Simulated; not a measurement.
**GaP: spectra, masses and deformation potentials**

Aim: levels on a fine mesh, and what follows from them: optical spectra of independent particles, band edges or the Fermi surface. Runs: cell and atoms relaxed (PAW); reference run (PAW); unstrained (PAW); all lengths changed by -0.5 % (PAW); all lengths changed by +0.5 % (PAW); z strained by -0.5 %, x and y held (PAW); z strained by +0.5 %, x and y held (PAW); equal xy, yz and zx engineering shears of -0.5 % (PAW); equal xy, yz and zx engineering shears of +0.5 % (PAW); atom 1 moved by (0.010, 0.010, 0.010) Å (PAW); atom 1 moved by (-0.010, -0.010, -0.010) Å (PAW).

Method: DFT LDA, frozen-core PAW, scalar-relativistic unless said.

**Measured values to compare with.**

From “Stacking defects in GaP nanowires: Electronic structure and optical properties”, 2018, arxiv:1810.01194, for a bulk crystal of GaP at 10 K: band gap 2.34 eV (indirect).

The runs below are set against these values where they give the same quantity.

## 1. The structure to begin with

The structure is cubic, space group F-43m (No. 216). Conventional cell: a = 5.451 Å, b = 5.451 Å, c = 5.451 Å, α = 90.00°, β = 90.00°, γ = 90.00°. Ga (site symmetry -43m) is surrounded by 4 P at 2.36 Å. Around P (site symmetry -43m) lie 4 Ga at 2.36 Å.

Structure file:

```xyz
2
Lattice="0.0000 2.7252 2.7252 2.7252 0.0000 2.7252 2.7252 2.7252 0.0000" Properties=species:S:1:pos:R:3 pbc="T T T"
Ga    0.0000    0.0000    0.0000
P     4.0879    4.0879    4.0879
```

Cartesian axes are those of the input's lattice vectors. The structure goes back to a database entry.

## 2. Cell and atoms relaxed, PAW

Contents of input.yaml:

```yaml
crystal:
  lattice:
    - [0.0, 2.72525, 2.72525]
    - [2.72525, 0.0, 2.72525]
    - [2.72525, 2.72525, 0.0]
  atoms:
    - { symbol: Ga, position: [0.0, 0.0, 0.0] }
    - { symbol: P, position: [0.75, 0.75, 0.75] }
kpoints:
  mp_grid: { grid: [10, 10, 10] }
scf:
  occupations: { method: fermi_dirac, width: 0.1 }
hamiltonian:
  xc: lda
  pseudopotentials: { kind: paw }
relax:
  f_tol: 0.002
  max_steps: 80
  cell: {}
output:
  forces: true
  stress: true
```

Command:

```bash
dft run input.yaml --threads 1 --pin off --max-ram 3072MiB --backend cpu --events-out ev --progress --plain --runs-dir out
```

The program printed:

```text
Engine: dft
Pseudopotentials: kind: paw
Pseudopotential: Ga, paw, valence charge 13, recommended cutoff 420 eV (normal), Ga.paw
Pseudopotential: P, paw, valence charge 5, recommended cutoff 420 eV (normal), P.paw
Functional definition: SPW92
  exchange = slater_x
  correlation = pw_c
Crystal: 2 atoms, lattice volume = 40.481 Å³
Basis set: ecut = 420 eV, 749 PW (Γ)
Bands: 13, of which v1, the nominal top of the filled ones, is band 9 counted from 1 (8 counted from 0)
Symmetry: 24 space group operations
Space group: F-43m (ITA 216), of the structure as read, at distance tolerance 3.4e-5 Å
k-points: 47 of 1000 (time reversal used)
Non-local potential: Ga, projectors of the file, l = 0: 2, l = 1: 2, l = 2: 3, l = 3: 1
Non-local potential: P, projectors of the file, l = 0: 2, l = 1: 2, l = 2: 2
PAW form: soft (Blöchl's): semilocal exchange-correlation on the pseudo side does not see the compensation charge
PAW frozen core: Ga, regenerated for the run's functional, and the local potential with it (the file was generated under x = pbe(κ = 0.804, μ = 0.2195149727645171), c = pbe(β = 0.06672455060314922))
PAW frozen core: P, regenerated for the run's functional, and the local potential with it (the file was generated under x = pbe(κ = 0.804, μ = 0.2195149727645171), c = pbe(β = 0.06672455060314922))
PAW one-centre angular grid: Ga, 590 points (default); XC on 64 Gauss nodes
PAW one-centre angular grid: P, 110 points (default); XC on 64 Gauss nodes
Initial density: superposition of atomic densities (neutral atoms: chi_scale 0, normalization atom), corrected by the library's trained network
Initial wavefunctions: pseudopotential atomic-orbital guess
Functional: x = slater, c = lda
SCF iter   1: F=—  HF=-4433.762818 eV  |F-HF|=—  |Δ(HF+E_count)|=         —  Δρ=6.42e-3  dr2=1.74e-2  ethr=1.77e-3  ⟨swp⟩=6.1  Hψ=3941  notcnv=0
preconditioner: auto → none  [insulator: Δε(μ)=1.395 eV  Ē_g=15.499 eV  σ=0.100 eV  W_gap=1.00  n_scr=14 (ndim 8)  ℏωp=24.8 eV  f_vac=0.011  D(μ)=0.00/eV (n_scr^D=0)  ε∞_Penn≈3.6]
SCF iter   2: F=—  HF=-4433.756933 eV  |F-HF|=—  |Δ(HF+E_count)|=   5.89e-3  Δρ=3.09e-3  dr2=1.73e-3  ethr=9.64e-5  ⟨swp⟩=2.0  Hψ=1112  notcnv=0
SCF iter   3: F=—  HF=-4433.756482 eV  |F-HF|=—  |Δ(HF+E_count)|=   4.51e-4  Δρ=1.00e-3  dr2=3.05e-4  ethr=9.63e-6  ⟨swp⟩=2.0  Hψ=1037  notcnv=0
SCF iter   4: F=—  HF=-4433.756376 eV  |F-HF|=—  |Δ(HF+E_count)|=   1.06e-4  Δρ=3.75e-4  dr2=2.58e-5  ethr=1.69e-6  ⟨swp⟩=2.0  Hψ=1035  notcnv=0
SCF iter   5: F=—  HF=-4433.756379 eV  |F-HF|=—  |Δ(HF+E_count)|=   2.87e-6  Δρ=2.02e-5  dr2=1.03e-7  ethr=1.43e-7  ⟨swp⟩=2.9  Hψ=1078  notcnv=0
SCF iter   6: F=-4433.756379 eV  HF=-4433.756379 eV  |F-HF|=6.81e-9  |Δ(HF+E_count)|=   1.47e-8  Δρ=4.13e-6  dr2=8.17e-9  ethr=5.56e-10  ⟨swp⟩=4.9  Hψ=2052  notcnv=0
SCF 1 converged in 6 iterations: F = -4433.756379 eV  dr2 = 8.17e-9
relax step   1: F+E_penalty+E_count = -4433.75637869 eV  Δ(F+E_penalty+E_count) = +0.000e0 eV  max|allowed force component| = 2.220e-16 eV/Å  Δτ_max = 0.0000 Å  P = -2.745 GPa  Ω = 40.481 Å³  (6 SCF iters, dr2 threshold 1.00e-7 eV, accepted)
Crystal: 2 atoms, lattice volume = 39.561 Å³
Initial density: handed on by an earlier stage of this run
Initial wavefunctions: those handed on with the density
iter 1 solved again at ethr=4.96e-6 eV; its pass at ethr=3.10e-3 eV (dr2=8.92e-4 eV) is discarded
SCF iter   1: F=—  HF=-4433.767446 eV  |F-HF|=—  |Δ(HF+E_count)|=         —  Δρ=1.31e-3  dr2=9.62e-4  ethr=4.96e-6  ⟨swp⟩=2.0  Hψ=4406  notcnv=0
preconditioner: auto → none  [insulator: Δε(μ)=1.434 eV  Ē_g=15.580 eV  σ=0.100 eV  W_gap=1.00  n_scr=14 (ndim 8)  ℏωp=25.0 eV  f_vac=0.002  D(μ)=0.00/eV (n_scr^D=0)  ε∞_Penn≈3.6]
SCF iter   2: F=—  HF=-4433.767120 eV  |F-HF|=—  |Δ(HF+E_count)|=   3.26e-4  Δρ=4.76e-4  dr2=8.97e-5  ethr=4.96e-6  ⟨swp⟩=2.0  Hψ=830  notcnv=0
SCF iter   3: F=—  HF=-4433.767100 eV  |F-HF|=—  |Δ(HF+E_count)|=   1.98e-5  Δρ=1.77e-4  dr2=1.15e-5  ethr=4.98e-7  ⟨swp⟩=3.0  Hψ=1061  notcnv=0
SCF iter   4: F=—  HF=-4433.767097 eV  |F-HF|=—  |Δ(HF+E_count)|=   3.50e-6  Δρ=4.94e-5  dr2=5.12e-7  ethr=6.37e-8  ⟨swp⟩=2.0  Hψ=1065  notcnv=0
SCF iter   5: F=-4433.767096 eV  HF=-4433.767096 eV  |F-HF|=3.99e-9  |Δ(HF+E_count)|=   3.44e-7  Δρ=1.48e-5  dr2=4.92e-8  ethr=1.11e-9  ⟨swp⟩=5.0  Hψ=2181  notcnv=0
SCF 2 converged in 5 iterations: F = -4433.767096 eV  dr2 = 4.92e-8
relax step   2: F+E_penalty+E_count = -4433.76709639 eV  Δ(F+E_penalty+E_count) = -1.072e-2 eV  max|allowed force component| = 6.939e-17 eV/Å  Δτ_max = 0.0000 Å  P = -0.861 GPa  Ω = 39.561 Å³  energy of the carried Pulay correction = +2.549e-4 eV  (5 SCF iters, dr2 threshold 2.00e-7 eV, accepted)
Crystal: 2 atoms, lattice volume = 39.155 Å³
iter 1 solved again at ethr=1.02e-6 eV; its pass at ethr=3.10e-3 eV (dr2=1.84e-4 eV) is discarded
SCF iter   1: F=—  HF=-4433.768323 eV  |F-HF|=—  |Δ(HF+E_count)|=         —  Δρ=6.07e-4  dr2=2.02e-4  ethr=1.02e-6  ⟨swp⟩=2.4  Hψ=4164  notcnv=0
preconditioner: auto → none  [insulator: Δε(μ)=1.407 eV  Ē_g=15.628 eV  σ=0.100 eV  W_gap=1.00  n_scr=14 (ndim 8)  ℏωp=25.2 eV  f_vac=0.002  D(μ)=0.00/eV (n_scr^D=0)  ε∞_Penn≈3.6]
SCF iter   2: F=—  HF=-4433.768256 eV  |F-HF|=—  |Δ(HF+E_count)|=   6.76e-5  Δρ=2.20e-4  dr2=1.89e-5  ethr=1.02e-6  ⟨swp⟩=2.0  Hψ=789  notcnv=0
SCF iter   3: F=—  HF=-4433.768251 eV  |F-HF|=—  |Δ(HF+E_count)|=   5.16e-6  Δρ=8.43e-5  dr2=2.52e-6  ethr=1.05e-7  ⟨swp⟩=3.0  Hψ=1075  notcnv=0
SCF iter   4: F=-4433.768250 eV  HF=-4433.768250 eV  |F-HF|=2.12e-7  |Δ(HF+E_count)|=   7.84e-7  Δρ=2.39e-5  dr2=1.17e-7  ethr=1.11e-9  ⟨swp⟩=4.0  Hψ=2735  notcnv=0
SCF 3 converged in 4 iterations: F = -4433.768250 eV  dr2 = 1.17e-7
relax step   3: F+E_penalty+E_count = -4433.76824973 eV  Δ(F+E_penalty+E_count) = -1.153e-3 eV  max|allowed force component| = 6.939e-17 eV/Å  Δτ_max = 0.0000 Å  P = +0.052 GPa  Ω = 39.155 Å³  energy of the carried Pulay correction = +3.695e-4 eV  (4 SCF iters, dr2 threshold 2.00e-7 eV, accepted)
Crystal: 2 atoms, lattice volume = 39.177 Å³
iter 1 solved again at ethr=3.65e-9 eV; its pass at ethr=3.10e-3 eV (dr2=6.56e-7 eV) is discarded
SCF iter   1: F=—  HF=-4433.768248 eV  |F-HF|=—  |Δ(HF+E_count)|=         —  Δρ=4.23e-5  dr2=7.22e-7  ethr=3.65e-9  ⟨swp⟩=2.3  Hψ=4095  notcnv=0
preconditioner: auto → none  [insulator: Δε(μ)=1.399 eV  Ē_g=15.628 eV  σ=0.100 eV  W_gap=1.00  n_scr=14 (ndim 8)  ℏωp=25.2 eV  f_vac=0.002  D(μ)=0.00/eV (n_scr^D=0)  ε∞_Penn≈3.6]
SCF iter   2: F=—  HF=-4433.768247 eV  |F-HF|=—  |Δ(HF+E_count)|=   2.89e-7  Δρ=1.08e-5  dr2=6.65e-8  ethr=3.65e-9  ⟨swp⟩=2.0  Hψ=1034  notcnv=0
SCF iter   3: F=—  HF=-4433.768247 eV  |F-HF|=—  |Δ(HF+E_count)|=   3.41e-8  Δρ=6.50e-6  dr2=9.64e-9  ethr=3.75e-11  ⟨swp⟩=5.1  Hψ=2302  notcnv=0
SCF iter   4: F=-4433.768247 eV  HF=-4433.768247 eV  |F-HF|=4.54e-10  |Δ(HF+E_count)|=   3.36e-9  Δρ=1.42e-6  dr2=7.26e-10  ethr=3.75e-11  ⟨swp⟩=4.0  Hψ=2037  notcnv=0
SCF 4 converged in 4 iterations: F = -4433.768247 eV  dr2 = 7.26e-10
relax step   4: F+E_penalty+E_count = -4433.76824720 eV  Δ(F+E_penalty+E_count) = +2.526e-6 eV  max|allowed force component| = 3.238e-17 eV/Å  Δτ_max = 0.0000 Å  P = +0.001 GPa  Ω = 39.177 Å³  energy of the carried Pulay correction = +3.632e-4 eV  (4 SCF iters, dr2 threshold 6.74e-9 eV, accepted)
Initial wavefunctions: pseudopotential atomic-orbital guess (no wavefunctions were taken with the density)
iter 1 solved again at ethr=1.34e-6 eV; its pass at ethr=3.10e-3 eV (dr2=2.41e-4 eV) is discarded
SCF iter   1: F=—  HF=-4433.767917 eV  |F-HF|=—  |Δ(HF+E_count)|=         —  Δρ=3.70e-5  dr2=1.02e-7  ethr=1.34e-6  ⟨swp⟩=3.0  Hψ=5469  notcnv=0
eigensolver tolerance schedule: the retry pair's looser diagonalisation over-reported the residual by 2370.64 of it (diagonalisation noise at an unbounded share of the residual, at the tolerance the schedule requests for it); recorded, not acted on — ethr = c·dr2/N_el stays at c = 1.0e-1
preconditioner: auto → none  [insulator: Δε(μ)=1.399 eV  Ē_g=15.627 eV  σ=0.100 eV  W_gap=1.00  n_scr=14 (ndim 8)  ℏωp=25.2 eV  f_vac=0.003  D(μ)=0.00/eV (n_scr^D=0)  ε∞_Penn≈3.6]
SCF iter   2: F=—  HF=-4433.767915 eV  |F-HF|=—  |Δ(HF+E_count)|=   1.55e-6  Δρ=2.39e-5  dr2=6.87e-8  ethr=5.65e-10  ⟨swp⟩=2.6  Hψ=1133  notcnv=0
SCF iter   3: F=—  HF=-4433.767915 eV  |F-HF|=—  |Δ(HF+E_count)|=   2.84e-8  Δρ=5.59e-6  dr2=8.58e-9  ethr=3.81e-10  ⟨swp⟩=2.0  Hψ=1025  notcnv=0
SCF iter   4: F=—  HF=-4433.767915 eV  |F-HF|=—  |Δ(HF+E_count)|=   9.51e-9  Δρ=9.59e-7  dr2=1.50e-10  ethr=4.77e-11  ⟨swp⟩=2.0  Hψ=1047  notcnv=0
SCF iter   5: F=-4433.767915 eV  HF=-4433.767915 eV  |F-HF|=6.37e-12  |Δ(HF+E_count)|=  5.46e-12  Δρ=3.04e-7  dr2=8.70e-12  ethr=1.00e-12  ⟨swp⟩=6.6  Hψ=2695  notcnv=0
SCF 5 converged in 5 iterations: F = -4433.767915 eV  dr2 = 8.70e-12
relax step   5: F+E_penalty+E_count = -4433.76791506 eV  Δ(F+E_penalty+E_count) = +3.321e-4 eV  max|allowed force component| = 2.313e-17 eV/Å  Δτ_max = 0.0000 Å  P = -0.005 GPa  Ω = 39.177 Å³  stress off target by 5.28e-3 GPa  SCF on the basis re-selected at this cell (its energy is not comparable with the rows above)  (5 SCF iters)
basis re-selected at this cell: Δ(F+E_penalty+E_count) = +3.321e-4 eV, ΔP = -0.006 GPa vs the last step (what re-selecting the basis moved, of the pressure what is left beyond the Pulay correction that the steps carried, after the strain that the cell walked since its last selection, with what the two solves' SCF thresholds leave and, on support functions, any second-order correction that the steps lacked; it is no measure of the basis error at this ecutwfc). This SCF's stress stands 5.28e-3 GPa from its target on what of the cell is left free (relax.cell.stress_tol is 5.00e-2 GPa) and its largest allowed force component is 2.31e-17 eV/Å (relax.f_tol is 2.00e-3 eV/Å): within both
SCF converged after 5 iterations
Free energy (F): -4433.767915 eV
Harris-Foulkes:  -4433.767915 eV  (|F-HF|=6.37e-12)
Internal energy: -4433.767880 eV  (E = F + TS)
E sigma→0 (E₀):  -4433.767898 eV
Entropy (-TS):   -0.000035 eV (-0.017 meV/atom)
Fermi energy:    7.939877 eV
--- Per-component energies (eV) ---
  E_band       = -58.373024
  E_kinetic    = 187.681297
  E_local      = -2183.875774  (includes V_loc(G=0)·N_el)
  E_nonlocal   = 462.035571
  E_hartree    = 1009.018367
  E_xc         = -130.660814
  E_vxc        = -120.347615  (∫ρ·V_xc dr)
  E_paw        = -2452.761796  (= ΣΔE_a)
  E_vpaw       = -421.903059  (= ΣTr[D̂ρ^β])
  E_aug_tail   = -0.000127  (compensation charges beyond the density's cutoff)
  E_ewald      = -1327.050437
  E_core_change = 1.845831  (= ΣΔE_core)
  E_smearing   = -0.000035  (= −TS)
  E_closure    = -0.000000  (closes the sum)
  Σ components = -4433.767915   (vs F -4433.767915, Δ=0.00e0)
--- Forces (eV/Å), atoms counted from 1 ---
  atom   1  Ga    -0.00000000    -0.00000000     0.00000000
  atom   2  P      0.00000000     0.00000000    -0.00000000
  max |Σ_I F_I| component: 2.43e-17 eV/Å
--- Stress (GPa, compression-positive) ---
       -0.005282      -0.000000      -0.000000
       -0.000000      -0.005282       0.000000
       -0.000000       0.000000      -0.005282
  P = ⅓ Tr σ = -0.0053 GPa (-0.053 kbar)
--- Relaxed structure (4 steps of the walk, 4 accepted, 1 SCFs on fresh bases) ---
  F+E_penalty+E_count = -4433.76791506 eV   max|allowed force component| = 2.313e-17 eV/Å   (the final SCF, on the basis selected at the relaxed cell)
  cell:  # Å, volume = 39.1768 Å³
    - [-3.262753172022485e-33, 2.6956666708336803, 2.6956666708336803]
    - [2.6956666708336803, 3.568291437409365e-33, 2.6956666708336803]
    - [2.6956666708336803, 2.6956666708336803, 6.213107973059301e-33]
  atoms:
    - { symbol: Ga, position: [5.4769129690858e-34, -4.534648372253835e-34, -5.830262192897787e-34] }
    - { symbol: P, position: [0.7500000000000001, 0.7500000000000001, 0.7500000000000001] }
```

Run time: 8.3 s. Hardware: 1 thread of Arm Neoverse V2, shared host; peak memory 0.31 GiB.

Relaxation path:

```
step  energy from step 1 (eV/cell)  largest force component (eV/Å)  pressure (GPa)  volume (Å³)
   1                        0.0000                          0.0000           -2.74        40.48
   2                       -0.0107                          0.0000           -0.86        39.56
   3                       -0.0119                          0.0000            0.05        39.15
   4                       -0.0119                          0.0000            0.00        39.18
   5                       -0.0115                          0.0000           -0.01        39.18
```

Step 1 is the start. Step 5 repeats the geometry before on a plane-wave basis chosen anew for that cell, so the energy can jump there without any move; the table keeps such jumps.

| input's cell | before | after | change |
| --- | --- | --- | --- |
| a (Å) | 3.854 | 3.812 | -1.1 % |
| b (Å) | 3.854 | 3.812 | -1.1 % |
| c (Å) | 3.854 | 3.812 | -1.1 % |
| volume (Å³/atom) | 20.24 | 19.59 | -3.2 % |

[end of part 1 of 3]
